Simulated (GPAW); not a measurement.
Set up this calculation in GPAW 26.7.0, as an ASE script.

```
Task                : equation of state
Functional          : PBE
Potentials or basis : GPAW PAW data sets (gpaw-data 1.2.1)
Cutoff              : 600 eV
Basis               : pw
k mesh              : 6 × 6 × 6
Occupations         : fermi-dirac, width 0.05 eV
Spin                : no spin polarisation
Maxiter             : 150
Eos scales          : [0.94, 0.96, 0.98, 1.0, 1.02, 1.04, 1.06]
```

In3Cu:

```
In Cu
1.0
     4.48277    0.00000    0.00000
     0.00000    4.48277    0.00000
     0.00000    0.00000    4.48277
In Cu
3 1
Direct
  0.50000 0.50000 0.00000
  0.50000 0.00000 0.50000
  0.00000 0.50000 0.50000
  0.00000 0.00000 0.00000
```

The cell comes from a database or a generator and needn't be the stable form of this composition.

The input as run:

run.py

```python
from ase import Atoms
from ase.eos import EquationOfState
from ase.io import Trajectory
from ase.units import GPa
from gpaw import GPAW, PW

atoms = Atoms(['In', 'In', 'In', 'Cu'],
              cell=[[4.482767, 0.0, 0.0],
                    [0.0, 4.482767, 0.0],
                    [0.0, 0.0, 4.482767]],
              scaled_positions=[[0.5, 0.5, 0.0],
                                [0.5, 0.0, 0.5],
                                [0.0, 0.5, 0.5],
                                [0.0, 0.0, 0.0]],
              pbc=True)

traj = Trajectory('eos.traj', 'w')
volumes, energies = [], []
for x in [0.94, 0.96, 0.98, 1.0, 1.02, 1.04, 1.06]:
    a = atoms.copy()
    a.set_cell(atoms.cell * x**(1 / 3), scale_atoms=True)
    calc = GPAW(mode=PW(600),
                xc='PBE',
                kpts={'size': (6, 6, 6), 'gamma': True},
                occupations={'name': 'fermi-dirac', 'width': 0.05},
                nbands=41,
                convergence={'density': 1e-05, 'energy': 1e-05},
                maxiter=150,
                txt=f'eos-{x:.2f}.txt')
    a.calc = calc
    energies.append(a.get_potential_energy(force_consistent=True))
    volumes.append(a.get_volume())
    p = -a.get_stress()[:3].mean() / GPa
    calc.write(f'eos-{x:.2f}.gpw')
    traj.write(a)
    print(f'{x:.2f} {volumes[-1]:10.4f} A^3 {energies[-1]:14.6f} eV {p:9.3f} GPa', flush=True)

v0, e0, B = EquationOfState(volumes, energies, eos='birchmurnaghan').fit()
print(f'V0 = {v0:.4f} A^3, E0 = {e0:.6f} eV, B0 = {B / GPa:.2f} GPa')
```

Potentials or basis: GPAW PAW data sets (gpaw-data 1.2.1), pw.

Command:

```sh
$ OMP_NUM_THREADS=1 python run.py
```

Results of the run:

| Quantity | Value |
| --- | --- |
| Equilibrium volume | 22.70 Å³/atom |
| Bulk modulus | 47 GPa |
| Pressure derivative of the bulk modulus | 4.8 (rough: it moves with the points fitted) |

Caveat: with these Cu and Au data sets, volumes or pressures lay over 1.5 % or 2 GPa off other programs in two to four cells of ten.

Wall time 4.9 min on 1 thread of Arm Neoverse V2 (shared host), peak memory 0.41 GiB.
